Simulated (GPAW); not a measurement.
Set up this calculation in GPAW 26.7.0, as an ASE script.

- Task: relaxation of cell and atoms
- Functional: PBEsol
- Potentials or basis: PAW data sets generated in the run's folder for this functional
- Cutoff: 600 eV
- Basis: pw
- k mesh: 8 × 8 × 8
- Occupations: fermi-dirac, width 0.05 eV
- Spin: no spin polarisation
- Target pressure: 5 GPa
- Maxiter: 150
- Optimizer: BFGS
- Fmax: 0.02 eV/Å
- Max steps: 60
- Target pressure: 5 GPa
- Convergence: density=1e-05 forces=0.0001

The system is TeAs.

```
CELL_PARAMETERS angstrom
0.00000 2.96767 2.96767
2.96767 0.00000 2.96767
2.96767 2.96767 0.00000
ATOMIC_POSITIONS crystal
Te 0.50000 0.50000 0.50000
As 0.00000 0.00000 0.00000
```

The cell comes from a database or a generator and needn't be the stable form of this composition.

These files were run (other wordings do the same):

run.py

```python
from ase import Atoms
from ase.filters import FrechetCellFilter
from ase.io import write
from ase.optimize import BFGS
from ase.units import GPa
from gpaw import GPAW, PW, setup_paths

setup_paths.insert(0, '.')

atoms = Atoms(['Te', 'As'],
              cell=[[0.0, 2.967667, 2.967667],
                    [2.967667, 0.0, 2.967667],
                    [2.967667, 2.967667, 0.0]],
              scaled_positions=[[0.5, 0.5, 0.5],
                                [0.0, 0.0, 0.0]],
              pbc=True)

calc = GPAW(mode=PW(600),
            xc='PBEsol',
            kpts={'size': (8, 8, 8), 'gamma': True},
            occupations={'name': 'fermi-dirac', 'width': 0.05},
            nbands=13,
            convergence={'density': 1e-05, 'forces': 0.0001},
            maxiter=150,
            txt='gpaw.txt')
atoms.calc = calc
opt = BFGS(FrechetCellFilter(atoms, scalar_pressure=5 * GPa), trajectory='relax.traj', logfile='-')
done = opt.run(fmax=0.02, steps=60)
calc.write('gs.gpw')
write('result.traj', atoms)
print('Converged:', done)
print('Cell:', atoms.cell.cellpar().round(4))
print('Volume:', round(atoms.get_volume(), 4))
print(atoms.get_scaled_positions().round(5))
```

Potentials or basis: PAW data sets generated in the run's folder for this functional, pw.

The run is started by

```bash
$ gpaw-setup -f PBEsol As Te
$ OMP_NUM_THREADS=1 python run.py
```

Results of the run:

| Item | Value |
| --- | --- |
| Relaxed volume | 23.48 Å³/atom |
| Relaxed cell | a = 4.049 Å, b = 4.049 Å, c = 4.049 Å, α = 60.00°, β = 60.00°, γ = 60.00° |
| Space group after relaxing (to 0.05 Å) | Fm-3m (No. 225) |
| Energy change on relaxing (the enthalpy is what falls) | +9.5 meV/atom |
| Ionic steps | 4 |
| Pressure after relaxing | 4.9 GPa |
| Band gap on the k mesh | none (metal or under the smearing width) |

Caveat: the real-space grid changes only in steps as the cell moves.

Wall time 26 s on 1 thread of AMD EPYC 9R45 96-Core Processor (Zen 5), on a shared host, peak memory 0.2 GiB.
